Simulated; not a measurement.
# Ga3Pt2: phonon spectrum

Aim: for Ga3Pt2, relax the cell, tighten the relaxation for response calculations and test dynamical stability over the zone.

Computed with an electronic-structure code (DFT PBEsol, scalar-relativistic, plane waves, PAW, unless a step's input says otherwise).

## Step 1: The structure to begin with

The structure is trigonal, space group P-3m1 (No. 164). Conventional cell: a = 4.220 Å, b = 4.220 Å, c = 5.170 Å, α = 90.00°, β = 90.00°, γ = 120.00°. Around Ga (site symmetry -3m) lie 6 Pt at 2.57 Å. Ga (site symmetry 3m) is surrounded by 5 Pt at 2.45 to 2.72 Å and 3 Ga at 2.80 Å. Pt (site symmetry 3m) has 8 Ga at 2.45 to 2.72 Å as nearest neighbours.

Coordinates:

```
Ga Pt
1.0
     4.22000    0.00000    0.00000
    -2.11000    3.65463    0.00000
     0.00000    0.00000    5.17000
Ga Pt
3 2
Direct
  0.00000 0.00000 0.00000
  0.33333 0.66667 0.63300
  0.66667 0.33333 0.36700
  0.33333 0.66667 0.16000
  0.66667 0.33333 0.84000
```

The structure comes from the Crystallography Open Database.

## Step 2: Probe: one point at the start

Contents of input.yaml:

```yaml
crystal:
  lattice:
    - [4.22, 0.0, 0.0]
    - [-2.11, 3.654627204, 0.0]
    - [0.0, 0.0, 5.17]
  atoms:
    - { symbol: Ga, position: [0.0, 0.0, 0.0] }
    - { symbol: Ga, position: [0.3333333333, 0.6666666667, 0.633] }
    - { symbol: Ga, position: [0.6666666667, 0.3333333333, 0.367] }
    - { symbol: Pt, position: [0.3333333333, 0.6666666667, 0.16] }
    - { symbol: Pt, position: [0.6666666667, 0.3333333333, 0.84] }
basis:
  ecutwfc: 420
kpoints:
  mp_grid: { grid: [6, 6, 4] }
hamiltonian:
  xc: pbesol
scf:
  occupations: { method: gaussian, width: 0.1 }
output:
  forces: true
  stress: true
  eigenvalues: true
```

Started as:

```
$ dft run input.yaml --threads 4 --pin off --max-ram 10240MiB --backend cpu --events-out ev --progress --plain --runs-dir out
```

The program printed, shortened:

```text
[...]
SCF converged after 7 iterations
Free energy (F): -36000.282888 eV
[...]
E sigma→0 (E₀):  -36000.281668 eV
Entropy (-TS):   -0.002440 eV (-0.488 meV/atom)
Fermi energy:    16.039545 eV
[...]
--- Forces (eV/Å), atoms counted from 1 ---
  atom   1  Ga     0.00000000     0.00000000     0.00000000
  atom   2  Ga     0.00000000    -0.00000000     0.61869186
  atom   3  Ga    -0.00000000     0.00000000    -0.61869186
  atom   4  Pt     0.00000000     0.00000000    -0.19955073
  atom   5  Pt     0.00000000    -0.00000000     0.19955073
[...]
--- Stress (GPa, compression-positive) ---
        3.412598       0.000000       0.000000
        0.000000       3.412598      -0.000000
        0.000000      -0.000000       3.253263
  P = ⅓ Tr σ = 3.3595 GPa (33.595 kbar)
--- Band table (eV; the first three rows and the last of 24) ---
[...]
```

Run time: 1.5 s. Hardware: 4 threads of an Arm CPU, shared host; peak memory 0.5 GiB.

The probe gives pressure 3.4 GPa, largest force 0.62 eV/Å, gap on this mesh none (metal). Stress or forces are large, so a loose relaxation on a coarse mesh comes first.

## Step 3: Rough relaxation on the coarse mesh

input.yaml, as its differences from that of step 2:

```diff
@@ -23 +23,6 @@
   eigenvalues: true
+relax:
+  adjacent_minimum: "off"
+  f_tol: 0.05
+  max_steps: 80
+  cell: { stress_tol: 0.5 }
```

Started as:

```
$ dft run input.yaml --threads 4 --pin off --max-ram 10240MiB --backend cpu --events-out ev --progress --plain --runs-dir out
```

The program printed:

```text
Warning: RAYON_NUM_THREADS=4 ignored (pool sized by the plan → 4); use --threads N
Engine: dft, aarch64-unknown-linux-gnu
Pseudopotentials: kind: paw
Pseudopotential: Ga, paw, valence charge 13, recommended cutoff 420 eV (normal), Ga.paw
Pseudopotential: Pt, paw, valence charge 18, recommended cutoff 420 eV (normal), Pt.paw
Functional definition: PBEsol
  exchange = pbesol_x
  correlation = pbesol_c
Crystal: 5 atoms, lattice volume = 79.734 Å³
Basis set: ecut = 420 eV, 1535 PW (Γ), exchange–correlation on 60×60×72 points (8 copies of the dense FFT grid, shifted against one another)
Bands: 45, of which v1, the nominal top of the filled ones, is band 38 counted from 1 (37 counted from 0)
Symmetry: 12 space group operations
Space group: P-3m1 (ITA 164), of the structure as read, at distance tolerance 4.3e-5 Å
k-points: 24 of 144
Non-local potential: Ga, projectors of the file, l = 0: 2, l = 1: 2, l = 2: 3, l = 3: 1
Non-local potential: Pt, projectors of the file, l = 0: 3, l = 1: 2, l = 2: 2, l = 3: 1
PAW form: soft (Blöchl's): semilocal exchange-correlation on the pseudo side does not see the compensation charge
PAW frozen core: Ga, regenerated for the run's functional, and the local potential with it (the file was generated under x = pbe(κ = 0.804, μ = 0.2195149727645171), c = pbe(β = 0.06672455060314922))
PAW frozen core: Pt, regenerated for the run's functional, and the local potential with it (the file was generated under x = pbe(κ = 0.804, μ = 0.2195149727645171), c = pbe(β = 0.06672455060314922))
PAW one-centre angular grid: Ga, 590 points (default); XC on 64 Gauss nodes
PAW one-centre angular grid: Pt, 590 points (default); XC on 64 Gauss nodes
Initial density: superposition of atomic densities (neutral atoms: chi_scale 0, normalization atom), corrected by the library's trained network
Initial wavefunctions: pseudopotential atomic-orbital guess
Functional: x = pbesol(κ = 0.804, μ = 0.12345679012345678), c = pbesol(β = 0.046)
SCF iter   1: F=—  HF=-36000.287363 eV  |F-HF|=—  |Δ(HF+E_count)|=         —  Δρ=4.64e-3  dr2=1.72e-2  ethr=1.77e-3  ⟨swp⟩=6.1  Hψ=3834  notcnv=0  defer=1
preconditioner: auto → Resta (q_TF=auto, 2.701 Å⁻¹)  ε∞=6.1  [insulator: Δε(μ)=0.183 eV  Ē_g=14.107 eV  σ=0.100 eV  W_gap=0.64  n_scr=22 (ndim 8)  ℏωp=31.9 eV  f_vac=0.030  D(μ)=0.49/eV (n_scr^D=0)  ε∞_Penn≈6.1]
SCF iter   2: F=—  HF=-36000.283697 eV  |F-HF|=—  |Δ(HF+E_count)|=   3.67e-3  Δρ=2.04e-3  dr2=3.85e-3  ethr=2.29e-5  ⟨swp⟩=2.1  Hψ=1907  notcnv=0  defer=3
SCF iter   3: F=—  HF=-36000.283006 eV  |F-HF|=—  |Δ(HF+E_count)|=   6.91e-4  Δρ=8.37e-4  dr2=4.11e-4  ethr=5.14e-6  ⟨swp⟩=3.0  Hψ=1748  notcnv=0  defer=3
SCF iter   4: F=—  HF=-36000.282896 eV  |F-HF|=—  |Δ(HF+E_count)|=   1.11e-4  Δρ=2.32e-4  dr2=2.97e-5  ethr=5.48e-7  ⟨swp⟩=2.0  Hψ=1716  notcnv=0  defer=3
SCF iter   5: F=—  HF=-36000.282888 eV  |F-HF|=—  |Δ(HF+E_count)|=   7.83e-6  Δρ=9.58e-5  dr2=4.77e-6  ethr=3.96e-8  ⟨swp⟩=2.0  Hψ=1697  notcnv=0  defer=3
SCF iter   6: F=—  HF=-36000.282888 eV  |F-HF|=—  |Δ(HF+E_count)|=   2.54e-7  Δρ=1.88e-5  dr2=1.77e-7  ethr=6.36e-9  ⟨swp⟩=2.1  Hψ=1411  notcnv=0  defer=3
SCF iter   7: F=-36000.282888 eV  HF=-36000.282888 eV  |F-HF|=3.78e-10  |Δ(HF+E_count)|=   1.58e-8  Δρ=2.84e-6  dr2=3.69e-9  ethr=1.33e-10  ⟨swp⟩=8.3  Hψ=4589  notcnv=0
SCF 1 converged in 7 iterations: F = -36000.282888 eV  dr2 = 3.69e-9
relax step   1: F+E_penalty+E_count = -36000.28288777 eV  Δ(F+E_penalty+E_count) = +0.000e0 eV  max|allowed force component| = 6.187e-1 eV/Å  Δτ_max = 0.0000 Å  P = +3.359 GPa  Ω = 79.734 Å³  (7 SCF iters, dr2 threshold 1.00e-7 eV, accepted)
Crystal: 5 atoms, lattice volume = 81.872 Å³
Basis set: ecut = 420 eV, 1607 PW (Γ), exchange–correlation on 60×60×72 points (8 copies of the dense FFT grid, shifted against one another)
Initial density: handed on by an earlier stage of this run
Initial wavefunctions: those handed on with the density
iter 1 solved again at ethr=5.34e-5 eV; its pass at ethr=3.10e-3 eV (dr2=4.00e-2 eV) is discarded
SCF iter   1: F=—  HF=-36000.340369 eV  |F-HF|=—  |Δ(HF+E_count)|=         —  Δρ=7.62e-3  dr2=4.04e-2  ethr=5.34e-5  ⟨swp⟩=1.0  Hψ=5145  notcnv=0
preconditioner: auto → LDOS  [metal: Δε(μ)=0.073 eV  Ē_g=13.972 eV  σ=0.100 eV  W_gap=0.36  n_scr=22 (ndim 8)  ℏωp=31.5 eV  f_vac=0.033  D(μ)=0.80/eV (n_scr^D=2)  β→1.0]
SCF iter   2: F=—  HF=-36000.358193 eV  |F-HF|=—  |Δ(HF+E_count)|=   1.78e-2  Δρ=7.25e-3  dr2=1.15e-1  ethr=5.34e-5  ⟨swp⟩=2.2  Hψ=2116  notcnv=0  recentre
preconditioner: auto → Resta (q_TF=auto, 2.689 Å⁻¹)  ε∞=6.1  [insulator: Δε(μ)=0.137 eV  Ē_g=13.974 eV  σ=0.100 eV  W_gap=0.56  n_scr=22 (ndim 8)  ℏωp=31.5 eV  f_vac=0.033  D(μ)=0.62/eV (n_scr^D=0)  ε∞_Penn≈6.1  β→0.5]
SCF iter   3: F=—  HF=-36000.331561 eV  |F-HF|=—  |Δ(HF+E_count)|=   2.66e-2  Δρ=2.43e-3  dr2=1.35e-3  ethr=5.34e-5  ⟨swp⟩=2.0  Hψ=1882  notcnv=0  defer=29
SCF iter   4: F=—  HF=-36000.331522 eV  |F-HF|=—  |Δ(HF+E_count)|=   3.92e-5  Δρ=2.24e-4  dr2=5.85e-5  ethr=1.80e-6  ⟨swp⟩=2.0  Hψ=1686  notcnv=0  defer=29
SCF iter   5: F=—  HF=-36000.331509 eV  |F-HF|=—  |Δ(HF+E_count)|=   1.28e-5  Δρ=8.74e-5  dr2=7.77e-6  ethr=7.80e-8  ⟨swp⟩=2.0  Hψ=1686  notcnv=0  defer=29
SCF iter   6: F=—  HF=-36000.331509 eV  |F-HF|=—  |Δ(HF+E_count)|=   1.70e-7  Δρ=3.52e-5  dr2=1.33e-6  ethr=1.04e-8  ⟨swp⟩=2.0  Hψ=1727  notcnv=0  defer=29
SCF iter   7: F=-36000.331509 eV  HF=-36000.331509 eV  |F-HF|=9.95e-8  |Δ(HF+E_count)|=   1.40e-8  Δρ=1.65e-5  dr2=4.27e-7  ethr=6.67e-10  ⟨swp⟩=7.5  Hψ=4836  notcnv=0
SCF 2 converged in 7 iterations: F = -36000.331509 eV  dr2 = 4.27e-7
relax step   2: F+E_penalty+E_count = -36000.33150930 eV  Δ(F+E_penalty+E_count) = -4.862e-2 eV  max|allowed force component| = 1.238e-1 eV/Å  Δτ_max = 0.0512 Å  P = -0.776 GPa  Ω = 81.872 Å³  energy of the carried Pulay correction = -8.936e-4 eV  (7 SCF iters, dr2 threshold 5.00e-7 eV, accepted)
Crystal: 5 atoms, lattice volume = 81.470 Å³
iter 1 solved again at ethr=5.16e-7 eV; its pass at ethr=3.10e-3 eV (dr2=3.87e-4 eV) is discarded
SCF iter   1: F=—  HF=-36000.334184 eV  |F-HF|=—  |Δ(HF+E_count)|=         —  Δρ=1.03e-3  dr2=4.44e-4  ethr=5.16e-7  ⟨swp⟩=2.2  Hψ=4642  notcnv=0
preconditioner: auto → LDOS  [metal: Δε(μ)=0.060 eV  Ē_g=14.010 eV  σ=0.100 eV  W_gap=0.31  n_scr=22 (ndim 8)  ℏωp=31.6 eV  f_vac=0.032  D(μ)=0.75/eV (n_scr^D=2)  β→1.0]
SCF iter   2: F=—  HF=-36000.334197 eV  |F-HF|=—  |Δ(HF+E_count)|=   1.30e-5  Δρ=6.58e-4  dr2=4.78e-4  ethr=5.16e-7  ⟨swp⟩=2.0  Hψ=1927  notcnv=0
SCF iter   3: F=—  HF=-36000.334098 eV  |F-HF|=—  |Δ(HF+E_count)|=   9.94e-5  Δρ=2.18e-4  dr2=5.80e-5  ethr=5.16e-7  ⟨swp⟩=2.0  Hψ=1782  notcnv=0
SCF iter   4: F=—  HF=-36000.334085 eV  |F-HF|=—  |Δ(HF+E_count)|=   1.24e-5  Δρ=3.04e-5  dr2=2.22e-6  ethr=7.73e-8  ⟨swp⟩=2.0  Hψ=1368  notcnv=0
SCF iter   5: F=-36000.334085 eV  HF=-36000.334085 eV  |F-HF|=1.17e-7  |Δ(HF+E_count)|=   6.25e-7  Δρ=9.37e-6  dr2=1.42e-7  ethr=6.67e-10  ⟨swp⟩=6.0  Hψ=4763  notcnv=0
SCF 3 converged in 5 iterations: F = -36000.334085 eV  dr2 = 1.42e-7
relax step   3: F+E_penalty+E_count = -36000.33408472 eV  Δ(F+E_penalty+E_count) = -2.575e-3 eV  max|allowed force component| = 2.353e-2 eV/Å  Δτ_max = 0.0062 Å  P = +0.017 GPa  Ω = 81.470 Å³  energy of the carried Pulay correction = -7.272e-4 eV  (5 SCF iters, dr2 threshold 5.00e-7 eV, accepted)
Initial wavefunctions: pseudopotential atomic-orbital guess (no wavefunctions were taken with the density)
iter 1 solved again at ethr=4.66e-8 eV; its pass at ethr=3.10e-3 eV (dr2=3.49e-5 eV) is discarded
SCF iter   1: F=—  HF=-36000.334224 eV  |F-HF|=—  |Δ(HF+E_count)|=         —  Δρ=5.33e-4  dr2=5.22e-6  ethr=4.66e-8  ⟨swp⟩=4.0  Hψ=6957  notcnv=0
preconditioner: auto → LDOS  [metal: Δε(μ)=0.057 eV  Ē_g=14.009 eV  σ=0.100 eV  W_gap=0.30  n_scr=22 (ndim 8)  ℏωp=31.6 eV  f_vac=0.032  D(μ)=0.75/eV (n_scr^D=2)  β→1.0]
SCF iter   2: F=—  HF=-36000.334753 eV  |F-HF|=—  |Δ(HF+E_count)|=   5.29e-4  Δρ=2.59e-5  dr2=4.64e-7  ethr=6.96e-9  ⟨swp⟩=2.2  Hψ=1771  notcnv=0
SCF iter   3: F=—  HF=-36000.334753 eV  |F-HF|=—  |Δ(HF+E_count)|=   3.77e-8  Δρ=2.53e-5  dr2=4.78e-7  ethr=6.19e-10  ⟨swp⟩=2.0  Hψ=1929  notcnv=0
SCF iter   4: F=-36000.334753 eV  HF=-36000.334753 eV  |F-HF|=3.80e-9  |Δ(HF+E_count)|=   3.13e-7  Δρ=2.36e-6  dr2=3.98e-9  ethr=6.67e-12  ⟨swp⟩=4.6  Hψ=5151  notcnv=0
SCF 4 converged in 4 iterations: F = -36000.334753 eV  dr2 = 3.98e-9
relax step   4: F+E_penalty+E_count = -36000.33475271 eV  Δ(F+E_penalty+E_count) = -6.680e-4 eV  max|allowed force component| = 2.340e-2 eV/Å  Δτ_max = 0.0000 Å  P = +0.012 GPa  Ω = 81.470 Å³  stress off target by 4.53e-2 GPa  SCF on the basis re-selected at this cell (its energy is not comparable with the rows above)  (4 SCF iters)
basis re-selected at this cell: Δ(F+E_penalty+E_count) = -6.680e-4 eV, ΔP = -0.005 GPa vs the last step (what re-selecting the basis moved, of the pressure what is left beyond the Pulay correction that the steps carried, after the strain that the cell walked since its last selection, with what the two solves' SCF thresholds leave and, on support functions, any second-order correction that the steps lacked; it is no measure of the basis error at this ecutwfc). This SCF's stress stands 4.53e-2 GPa from its target on what of the cell is left free (relax.cell.stress_tol is 5.00e-1 GPa) and its largest allowed force component is 2.34e-2 eV/Å (relax.f_tol is 5.00e-2 eV/Å): within both
SCF converged after 4 iterations
Free energy (F): -36000.334753 eV
Harris-Foulkes:  -36000.334753 eV  (|F-HF|=3.80e-9)
Internal energy: -36000.330994 eV  (E = F + TS)
E sigma→0 (E₀):  -36000.332873 eV
Entropy (-TS):   -0.003759 eV (-0.752 meV/atom)
Fermi energy:    15.474800 eV
--- Per-component energies (eV) ---
  E_band       = -448.063585
  E_kinetic    = 1629.076081
  E_local      = -9072.874760  (includes V_loc(G=0)·N_el)
  E_nonlocal   = 1684.296034
  E_hartree    = 3958.373006
  E_xc         = -729.040011
  E_vxc        = -782.993626  (∫ρ·V_xc dr)
  E_paw        = -24484.690745  (= ΣΔE_a)
  E_vpaw       = -1822.310748  (= ΣTr[D̂ρ^β])
  E_aug_tail   = 0.000032  (compensation charges beyond the density's cutoff)
  E_ewald      = -8988.633528
  E_core_change = 3.162896  (= ΣΔE_core)
  E_smearing   = -0.003759  (= −TS)
  E_closure    = 0.000000  (closes the sum)
  Σ components = -36000.334753   (vs F -36000.334753, Δ=0.00e0)
--- Forces (eV/Å), atoms counted from 1 ---
  atom   1  Ga     0.00000000     0.00000000     0.00000000
  atom   2  Ga    -0.00000000     0.00000000    -0.00526735
  atom   3  Ga     0.00000000    -0.00000000     0.00526735
  atom   4  Pt    -0.00000000    -0.00000000    -0.02340089
  atom   5  Pt     0.00000000     0.00000000     0.02340089
  max |Σ_I F_I| component: 1.85e-17 eV/Å
--- Stress (GPa, compression-positive) ---
        0.041379       0.000000      -0.000000
        0.000000       0.041379      -0.000000
       -0.000000      -0.000000      -0.045323
  P = ⅓ Tr σ = 0.0125 GPa (0.125 kbar)
--- Band table (eV; the first three rows and the last of 24) ---
  k-point 0: bands = ["-83.3465", "-83.3405", "-37.6119", "-37.5663", "-37.5655", "-37.5655", "-37.5142", "-37.5142", "0.3348", "0.3348", "0.3715", "0.4004", "0.4004", "0.4783", "0.5207", "0.5207", "0.5682", "0.5682", "0.6274", "0.6685", "0.6685", "0.7150", "0.7150", "3.8962", "8.1419", "8.9879", "9.9348", "9.9348", "10.8444", "10.8444", "11.8917", "11.8917", "13.0725", "13.0725", "13.5121", "13.9524", "17.0780", "17.2806", "17.2806", "17.7680", "19.7761", "19.7761", "20.5282", "20.7761", "20.7761"]
  k-point 1: bands = ["-83.3465", "-83.3405", "-37.6116", "-37.5669", "-37.5655", "-37.5655", "-37.5143", "-37.5143", "0.3544", "0.3544", "0.3739", "0.3978", "0.3978", "0.5165", "0.5285", "0.5285", "0.5313", "0.5313", "0.6416", "0.6605", "0.6605", "0.7429", "0.7429", "4.2539", "7.1660", "9.4038", "9.7969", "9.7969", "10.7405", "10.7405", "12.1680", "12.1680", "12.2979", "13.0624", "13.0624", "15.4227", "16.7442", "17.5852", "17.5852", "18.5443", "19.7612", "19.8048", "19.8048", "20.6299", "20.6299"]
  k-point 2: bands = ["-83.3465", "-83.3405", "-37.6113", "-37.5676", "-37.5654", "-37.5654", "-37.5144", "-37.5144", "0.3767", "0.3776", "0.3776", "0.4023", "0.4023", "0.4855", "0.4855", "0.5397", "0.5397", "0.5565", "0.6528", "0.6554", "0.6554", "0.7629", "0.7629", "4.9286", "6.0680", "9.6783", "9.6804", "9.6804", "10.6386", "10.6386", "11.9030", "12.5722", "12.5722", "12.8881", "12.8881", "14.8884", "17.9279", "18.0281", "18.0281", "19.1187", "19.8580", "19.8580", "20.3016", "20.5846", "20.5846"]
  k-point 23: bands = ["-83.3435", "-83.3435", "-37.6055", "-37.6055", "-37.5749", "-37.5247", "-37.5247", "-37.5070", "0.3744", "0.3744", "0.4005", "0.4185", "0.4185", "0.4937", "0.5631", "0.5631", "0.5755", "0.6097", "0.6097", "0.6159", "0.6427", "0.6427", "0.6966", "7.7781", "8.4478", "8.4478", "8.9354", "8.9354", "10.2659", "11.0465", "11.0465", "11.0946", "12.2102", "12.7540", "12.7540", "13.2837", "13.4400", "13.4400", "15.9429", "21.0559", "21.1393", "21.1393", "22.6059", "22.9994", "22.9994"]
--- Relaxed structure (3 steps of the walk, 3 accepted, 1 SCFs on fresh bases) ---
  F+E_penalty+E_count = -36000.33475271 eV   max|allowed force component| = 2.340e-2 eV/Å   (the final SCF, on the basis selected at the relaxed cell)
  cell:  # Å, volume = 81.4696 Å³
    - [4.269742334469524, -1.2085117715076175e-32, 5.3454535220645945e-18]
    - [-2.134871167234762, 3.697705329264482, -2.6727267610322965e-18]
    - [6.548813912076248e-18, 1.2338084239077846e-33, 5.160143529702815]
  atoms:
    - { symbol: Ga, position: [-1.3523326666315176e-34, 1.1593647289200004e-34, 6.710729114030202e-20] }
    - { symbol: Ga, position: [0.33333333333333337, 0.6666666666666667, 0.6441026177858108] }
    - { symbol: Ga, position: [0.6666666666666666, 0.33333333333333337, 0.35589738221418915] }
    - { symbol: Pt, position: [0.33333333333333337, 0.6666666666666667, 0.16076548276475697] }
    - { symbol: Pt, position: [0.6666666666666666, 0.33333333333333337, 0.8392345172352431] }
```

It took 6.2 s on 4 threads of an Arm CPU, shared host; peak memory 0.53 GiB.

Relaxation path:

| step | E - E(step 1) (eV/cell) | largest force component (eV/Å) | pressure (GPa) | volume (Å³) |
| --- | --- | --- | --- | --- |
| 1 | 0.0000 | 0.6187 | 3.36 | 79.73 |
| 2 | -0.0486 | 0.1238 | -0.78 | 81.87 |
| 3 | -0.0512 | 0.0235 | 0.02 | 81.47 |
| 4 | -0.0519 | 0.0234 | 0.01 | 81.47 |

Step 1 is the start. Step 4 repeats the geometry before it on a plane-wave basis chosen anew for that cell, so its energy need not be comparable with the rows above.

|  | before | after | change |
| --- | --- | --- | --- |
| a (Å) | 4.220 | 4.270 | +1.2 % |
| b (Å) | 4.220 | 4.270 | +1.2 % |
| c (Å) | 5.170 | 5.160 | -0.2 % |
| volume (Å³/atom) | 15.95 | 16.29 | +2.2 % |
| shortest distance (Å) | 2.445 | 2.494 | +2.0 % |
| space group (0.01 Å) | P-3m1 | P-3m1 | same |

The run keeps the 12 symmetry operations of the start, so it could not have lowered the symmetry.

(Continued in part 2 of 4.)
